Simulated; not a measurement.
# Hg: single points about a listed cell, part 2 of 2

Aim: see how energy, forces, stress and gap of Hg answer to moves of single atoms, random distortions, swapped elements, distortions that keep the symmetry. Nothing is relaxed unless a step says so.

DFT PBE, scalar-relativistic, plane waves, PAW. Earlier steps stand in the parts before.

## 7. A change within the space group

Against the listed cell: strain xx, yy, zz, yz, xz, xy = -1.0, +1.1, +6.1, +0.0, +1.0, +0.0 %; atoms moved by 0.25 Å root mean square, at most 0.25 Å.

input.yaml reads:

```yaml
crystal:
  lattice:
    - [3.3787604003, 0.0, 0.0350204891]
    - [0.0, 5.5614872418, 0.0]
    - [-1.6516247359, 0.0, 3.1899774075]
  atoms:
    - { symbol: Hg, position: [0.6110585624, 0.25, 0.7215630637] }
    - { symbol: Hg, position: [0.3889414376, 0.75, 0.2784369363] }
basis:
  ecutwfc: 420
kpoints:
  mp_grid: { grid: [12, 8, 12] }
hamiltonian:
  xc: pbe
scf:
  occupations: { method: gaussian, width: 0.05 }
output:
  forces: true
  stress: true
  eigenvalues: true
```

Command:

```sh
$ dft run input.yaml --threads 1 --pin off --max-ram 1331MiB --backend cpu --events-out ev --progress --plain --runs-dir out
```

Standard output, cut to the lines that bear on the results:

```text
Warning: RAYON_NUM_THREADS=1 ignored (pool sized by the plan → 1); use --threads N
[...]
Pseudopotentials: kind: paw
Pseudopotential: Hg, paw, valence charge 20, recommended cutoff 420 eV (normal), Hg.paw
Functional definition: PBE
[...]
Crystal: 2 atoms, lattice volume = 60.264 Å³
Basis set: ecut = 420 eV, 1175 PW (Γ), exchange–correlation on 48×80×50 points (8 copies of the dense FFT grid, shifted against one another)
Bands: 24, of which v1, the nominal top of the filled ones, is band 20 counted from 1 (19 counted from 0)
Symmetry: 4 space group operations
Space group: P21/m (ITA 11), of the structure as read, at distance tolerance 3.9e-5 Å
k-points: 370 of 1152
[...]
SCF iter   1: F=—  HF=-27626.888887 eV  |F-HF|=—  |Δ(HF+E_count)|=         —  Δρ=1.93e-3  dr2=3.25e-3  ethr=1.77e-3  ⟨swp⟩=5.9  Hψ=34463  notcnv=0
[...]
SCF iter   6: F=-27626.889508 eV  HF=-27626.889508 eV  |F-HF|=1.64e-8  |Δ(HF+E_count)|=   1.08e-7  Δρ=4.44e-6  dr2=1.39e-8  ethr=2.50e-10  ⟨swp⟩=4.6  Hψ=32368  notcnv=0
[...]
SCF converged after 6 iterations
Free energy (F): -27626.889508 eV
[...]
E sigma→0 (E₀):  -27626.889396 eV
Entropy (-TS):   -0.000224 eV (-0.112 meV/atom)
Fermi energy:    10.424324 eV
[...]
--- Forces (eV/Å), atoms counted from 1 ---
  atom   1  Hg     0.00833232    -0.00000000     0.08661190
  atom   2  Hg    -0.00833232     0.00000000    -0.08661190
[...]
--- Stress (GPa, compression-positive) ---
       -0.229478       0.000000       0.001862
        0.000000       0.676085       0.000000
        0.001862       0.000000      -0.062676
  P = ⅓ Tr σ = 0.1280 GPa (1.280 kbar)
--- Band table (eV; the first three rows and the last of 370) ---
  k-point 0: bands = ["-103.7427", "-103.7420", "-52.2083", "-52.1874", "-52.1840", "-52.1824", "-52.1820", "-52.1806", "3.2298", "3.7194", "3.8667", "4.0511", "4.1512", "4.3345", "4.4040", "4.4057", "4.5257", "4.7232", "4.9040", "8.9466", "10.0469", "19.0936", "21.8799", "22.5689"]
[...]
```

It took 19 s on 1 thread of an Arm CPU, shared host; peak memory 0.59 GiB.

## 8. A random distortion, cell strained

Against the listed cell: strain xx, yy, zz, yz, xz, xy = -0.7, +0.7, +0.8, +0.2, -0.2, +0.2 %; atoms moved by 0.25 Å root mean square, at most 0.25 Å.

input.yaml reads:

```yaml
crystal:
  lattice:
    - [3.3878739193, 0.0070314042, -0.0083625924]
    - [0.0113282019, 5.5395457245, 0.012153071]
    - [-1.6945999853, 0.0031816168, 3.0517575208]
  atoms:
    - { symbol: Hg, position: [0.6068668414, 0.2884588308, 0.7854028841] }
    - { symbol: Hg, position: [0.3931331586, 0.7115411692, 0.2145971159] }
basis:
  ecutwfc: 420
kpoints:
  mp_grid: { grid: [12, 8, 12] }
hamiltonian:
  xc: pbe
scf:
  occupations: { method: gaussian, width: 0.05 }
output:
  forces: true
  stress: true
  eigenvalues: true
```

Command:

```sh
$ dft run input.yaml --threads 1 --pin off --max-ram 1331MiB --backend cpu --events-out ev --progress --plain --runs-dir out
```

Standard output, cut to the lines that bear on the results:

```text
Warning: RAYON_NUM_THREADS=1 ignored (pool sized by the plan → 1); use --threads N
[...]
Pseudopotentials: kind: paw
Pseudopotential: Hg, paw, valence charge 20, recommended cutoff 420 eV (normal), Hg.paw
Functional definition: PBE
[...]
Crystal: 2 atoms, lattice volume = 57.194 Å³
Basis set: ecut = 420 eV, 1109 PW (Γ), exchange–correlation on 48×80×48 points (8 copies of the dense FFT grid, shifted against one another)
Bands: 24, of which v1, the nominal top of the filled ones, is band 20 counted from 1 (19 counted from 0)
Symmetry: 2 space group operations
Space group: P-1 (ITA 2), of the structure as read, at distance tolerance 3.9e-5 Å
k-points: 580 of 1152
[...]
SCF iter   1: F=—  HF=-27626.752602 eV  |F-HF|=—  |Δ(HF+E_count)|=         —  Δρ=2.22e-3  dr2=3.39e-3  ethr=1.77e-3  ⟨swp⟩=5.9  Hψ=54204  notcnv=0
[...]
SCF iter   7: F=-27626.753601 eV  HF=-27626.753601 eV  |F-HF|=1.78e-10  |Δ(HF+E_count)|=   3.73e-8  Δρ=5.21e-6  dr2=2.61e-8  ethr=2.50e-10  ⟨swp⟩=4.6  Hψ=48066  notcnv=0
[...]
SCF converged after 7 iterations
Free energy (F): -27626.753601 eV
[...]
E sigma→0 (E₀):  -27626.753459 eV
Entropy (-TS):   -0.000285 eV (-0.142 meV/atom)
Fermi energy:    11.167618 eV
[...]
--- Forces (eV/Å), atoms counted from 1 ---
  atom   1  Hg     0.03655213    -0.77402022     0.12129562
  atom   2  Hg    -0.03655213     0.77402022    -0.12129562
[...]
--- Stress (GPa, compression-positive) ---
        1.497400      -0.311084      -0.521390
       -0.311084       3.215509      -0.963295
       -0.521390      -0.963295       2.615096
  P = ⅓ Tr σ = 2.4427 GPa (24.427 kbar)
--- Band table (eV; the first three rows and the last of 580) ---
  k-point 0: bands = ["-103.0453", "-103.0437", "-51.5184", "-51.4956", "-51.4824", "-51.4817", "-51.4814", "-51.4793", "3.5003", "4.1024", "4.5258", "4.7073", "4.7247", "4.8774", "5.0655", "5.1284", "5.3927", "5.4789", "5.8690", "9.6557", "10.8194", "21.0552", "22.6157", "23.2021"]
[...]
```

It took 31 s on 1 thread of an Arm CPU, shared host; peak memory 0.74 GiB.

## 9. A distortion that keeps the symmetry

The change: strain xx, yy, zz, yz, xz, xy = -3.0, +0.9, -1.2, +0.0, -1.3, +0.0 %; atoms moved by 0.25 Å root mean square, at most 0.25 Å.

input.yaml reads:

```yaml
crystal:
  lattice:
    - [3.3113817985, 0.0, -0.0459430587]
    - [0.0, 5.5490042232, 0.0]
    - [-1.6898018629, 0.0, 3.010716199]
  atoms:
    - { symbol: Hg, position: [0.7015216393, 0.25, 0.7703762243] }
    - { symbol: Hg, position: [0.2984783607, 0.75, 0.2296237757] }
basis:
  ecutwfc: 420
kpoints:
  mp_grid: { grid: [12, 8, 12] }
hamiltonian:
  xc: pbe
scf:
  occupations: { method: gaussian, width: 0.05 }
output:
  forces: true
  stress: true
  eigenvalues: true
  populations: true
```

Command:

```sh
$ dft run input.yaml --threads 1 --pin off --max-ram 1331MiB --backend cpu --events-out ev --progress --plain --runs-dir out
```

Standard output, cut to the lines that bear on the results:

```text
Warning: RAYON_NUM_THREADS=1 ignored (pool sized by the plan → 1); use --threads N
[...]
Pseudopotentials: kind: paw
Pseudopotential: Hg, paw, valence charge 20, recommended cutoff 420 eV (normal), Hg.paw
Functional definition: PBE
[...]
Crystal: 2 atoms, lattice volume = 54.891 Å³
Basis set: ecut = 420 eV, 1083 PW (Γ), exchange–correlation on 48×80×48 points (8 copies of the dense FFT grid, shifted against one another)
Bands: 24, of which v1, the nominal top of the filled ones, is band 20 counted from 1 (19 counted from 0)
Symmetry: 4 space group operations
Space group: P21/m (ITA 11), of the structure as read, at distance tolerance 3.8e-5 Å
k-points: 370 of 1152
[...]
SCF iter   1: F=—  HF=-27626.882805 eV  |F-HF|=—  |Δ(HF+E_count)|=         —  Δρ=1.58e-3  dr2=1.31e-3  ethr=1.77e-3  ⟨swp⟩=5.9  Hψ=34337  notcnv=0
[...]
SCF iter   6: F=-27626.883856 eV  HF=-27626.883856 eV  |F-HF|=2.05e-8  |Δ(HF+E_count)|=   3.76e-7  Δρ=6.81e-6  dr2=3.21e-8  ethr=2.50e-10  ⟨swp⟩=5.3  Hψ=35673  notcnv=0
[...]
SCF converged after 6 iterations
Free energy (F): -27626.883856 eV
[...]
E sigma→0 (E₀):  -27626.883369 eV
Entropy (-TS):   -0.000974 eV (-0.487 meV/atom)
Fermi energy:    11.873003 eV
[...]
--- Forces (eV/Å), atoms counted from 1 ---
  atom   1  Hg     0.01066384     0.00000000     0.00742010
  atom   2  Hg    -0.01066384     0.00000000    -0.00742010
[...]
--- Stress (GPa, compression-positive) ---
        0.785280       0.000000       0.548005
        0.000000       0.977264       0.000000
        0.548005       0.000000       1.284983
  P = ⅓ Tr σ = 1.0158 GPa (10.158 kbar)
--- Band table (eV; the first three rows and the last of 370) ---
[... band rows left out ...]
[...]
--- Löwdin populations: 2 sites ---
  site symbol       q [e]
     0     Hg     19.8183
     1     Hg     19.8183
  spilling = 0.009086 (of n_electrons = 40.000000)
```

Run time: 23 s. Hardware: 1 thread of an Arm CPU, shared host; peak memory 0.56 GiB.

By site:

```csv
atom,Löwdin electrons
Hg1,19.82
Hg2,19.82
```

The Löwdin counts miss 0.36 of the 40 electrons, which the atomic orbitals do not span, so they are no charges.

## 10. All points side by side

What follows sums up all 2 parts.

| step | case | energy (meV/atom) | pressure (GPa) | largest force (eV/Å) | gap on the mesh (eV) |
| --- | --- | --- | --- | --- | --- |
| 3 | substitution of an element, cell strained: Hg → Zn | n/a | -5.8 | 0.01 | 0.00 |
| 4 | one atom moved | +0.0 | 0.9 | 0.11 | 0.00 |
| 6 | substitution of an element, cell strained: Hg → Cd | n/a | -4.1 | 0.01 | 0.00 |
| 7 | a change within the space group | +5.2 | 0.1 | 0.09 | 0.00 |
| 8 | a random distortion, cell strained | +73.2 | 2.4 | 0.78 | 0.00 |
| 9 | a distortion that keeps the symmetry | +8.2 | 1.0 | 0.01 | 0.00 |

Energies are counted from step 4, with the smearing taken to zero. Other atoms or functionals have another zero of energy (n/a). A gap of 0.00 means none on the mesh at this level.

In words: Among the distorted cells of the listed formula and level the largest force, 0.78 eV/Å, comes in step 8, shared by 2 atoms. The distorted cells of the listed formula and level show no gap on the mesh. Spin-orbit coupling is left out for Hg.
